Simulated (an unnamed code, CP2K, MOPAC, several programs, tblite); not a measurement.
Energy against volume for SrCaI4 (Cmmm) from a database of computed structures, at fixed shape and fractional coordinates, computed by several methods (PBE and r2SCAN, where shown, with plane waves in the unnamed code); the cell shown is that of r2SCAN. With free coordinates or axes held, a curve is too stiff, and on another method's shape its minimum isn't the method's own volume. It is orthorhombic, Cmmm (No. 65); a = 10.723 Å, b = 10.732 Å, c = 4.790 Å in the conventional setting, 45.93 Å³ an atom. Around Sr lie 6 I at 3.26–3.30 Å; around Ca lie 6 I at 3.15–3.16 Å; around I lie 1 Ca at 3.15 Å and 2 Sr at 3.26 Å; around I lie 2 Ca at 3.16 Å and 1 Sr at 3.30 Å. Calculated for a static, non-magnetic cell. Energies count from each curve's lowest point; fits are third-order Birch-Murnaghan.

```
CELL_PARAMETERS angstrom
5.36577 -5.36153 0.00000
5.36577 5.36153 0.00000
0.00000 0.00000 4.79005
ATOMIC_POSITIONS crystal
Sr 0.00000 0.00000 0.00000
Ca 0.50000 0.50000 0.50000
I 0.20660 0.20660 0.50000
I 0.69207 0.30793 0.00000
I 0.30793 0.69207 0.00000
I 0.79340 0.79340 0.50000
```

PBE/SZV (CP2K), on the shape of the cell shown:
```
V (Å³/atom)  E (meV/atom)
     40.422        271.66
     43.178        147.78
     45.935         68.65
     48.691         22.26
     51.447          0.00
```
The lowest point is an end point, so the minimum isn't bracketed.

PM7 (MOPAC), on the shape of the cell shown, as a cluster of 24 atoms at the zone centre:

| V (Å³/atom) | E (meV/atom) |
| --- | --- |
| 40.422 | 5.47 |
| 43.178 | 0.00 |
| 45.935 | 24.39 |
| 48.691 | 78.78 |
| 51.447 | 155.25 |

The points scatter about a smooth fit, so no fit is quoted.

Q: r2SCAN, on the shape of its own relaxed cell, gives

| V (Å³/atom) | E (meV/atom) |
| --- | --- |
| 43.178 | 12.49 |
| 44.557 | 2.96 |
| 45.935 | 0.00 |
| 47.313 | 2.59 |
| 48.691 | 9.89 |

What equilibrium volume and bulk modulus follow?

A: V₀ = 45.94 Å³ an atom and B₀ = 21 GPa.

light PBE (260 eV, its own mesh), on the shape of the cell shown:

| V (Å³/atom) | E (meV/atom) |
| --- | --- |
| 42.260 | 39.39 |
| 44.097 | 8.93 |
| 45.935 | 0.00 |
| 47.772 | 5.74 |
| 49.609 | 14.58 |
| 51.447 | 12.30 |

The points scatter about a smooth fit, as a low cutoff and a light mesh can make them, so no fit is quoted.

Q: GFN2-xTB (tblite), on the shape of the cell shown, as a cluster of 24 atoms at the zone centre, gives
```tsv
V (Å³/atom)	E (meV/atom)
40.422	60.34
43.178	18.01
45.935	0.33
48.691	0.00
51.447	12.29
```
What equilibrium volume and bulk modulus follow?

A: V₀ = 47.32 Å³ an atom and B₀ = 15 GPa.

Wall times, where recorded: PBE single point in the unnamed code (6 runs, 6 atoms), 1.4 to 2.1 s each on 2 threads; r2SCAN single point in the unnamed code (5 runs, 6 atoms), 22 to 23 s each on 2 threads. They ran on Arm Neoverse V1. The hosts were shared with other jobs. The unnamed code was a development build.
